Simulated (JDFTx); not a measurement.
The system is Si.

```
Si
1.0
    -1.62691    1.62691    1.32033
     1.62691   -1.62691    1.32033
     1.62691    1.62691   -1.32033
Si
1
Cartesian
  0.0000 0.0000 0.0000
```

This isn't the form of Si at room conditions, which is diamond.

```yaml
Program: JDFTx 1.7.0 (patched build)
Task: relaxation of cell and atoms
Functional: SCAN
Potentials_or_basis: SG15-PBE-1.2 with smoothed tails
Cutoff: 1088 eV
Density_cutoff: 4354 eV
k_mesh: 6 × 6 × 6
Occupations: fermi-dirac, width 0.05 eV
Spin: no spin polarisation
```

At the start: pressure 4.3 GPa; volume 13.98 Å³/atom.

Where does the relaxation end?

Over 8 steps the energy falls by 17.7 meV/atom and the volume is 14.86 Å³/atom (+6.3 %); space group I4/mmm (No. 139, to 0.05 Å).

Step by step:
| step | energy change (eV) | largest force (eV/Å) | pressure (GPa) | volume (Å³) |
| --- | --- | --- | --- | --- |
| 1 | 0.0000 | 0.0000 | 4.31 | 13.98 |
| 2 | -0.0054 | 0.0000 | 2.99 | 14.18 |
| 3 | -0.0136 | 0.0000 | 1.24 | 14.51 |
| 4 | -0.0171 | 0.0000 | 0.66 | 14.74 |
| 5 | -0.0176 | 0.0000 | 0.12 | 14.83 |
| 6 | -0.0177 | 0.0000 | 0.07 | 14.85 |
| 7 | -0.0177 | 0.0000 | 0.03 | 14.86 |
| 8 | -0.0177 | 0.0000 | 0.01 | 14.86 |

Final structure:
```xyz
1
Lattice="-1.6419 1.6419 1.3780 1.6419 -1.6419 1.3780 1.6419 1.6419 -1.3780" Properties=species:S:1:pos:R:3 pbc="T T T"
Si    0.0000    0.0000    0.0000
```

Caveat: the k mesh is coarse (spacing up to 0.51 Å⁻¹), so the values aren't converged; meta-GGA forces are noisy on this grid; the plane waves are those of the starting cell, so after so large a change of volume the result is rough; the potentials were made for another functional, which shifts forces and pressure.

The SCAN cell relaxation behind this took 90 s of wall time on one thread of Intel Xeon at 2.7 GHz. Command: `jdftx -c 1 -i Si.in -o Si.out`. The host was shared with other jobs.
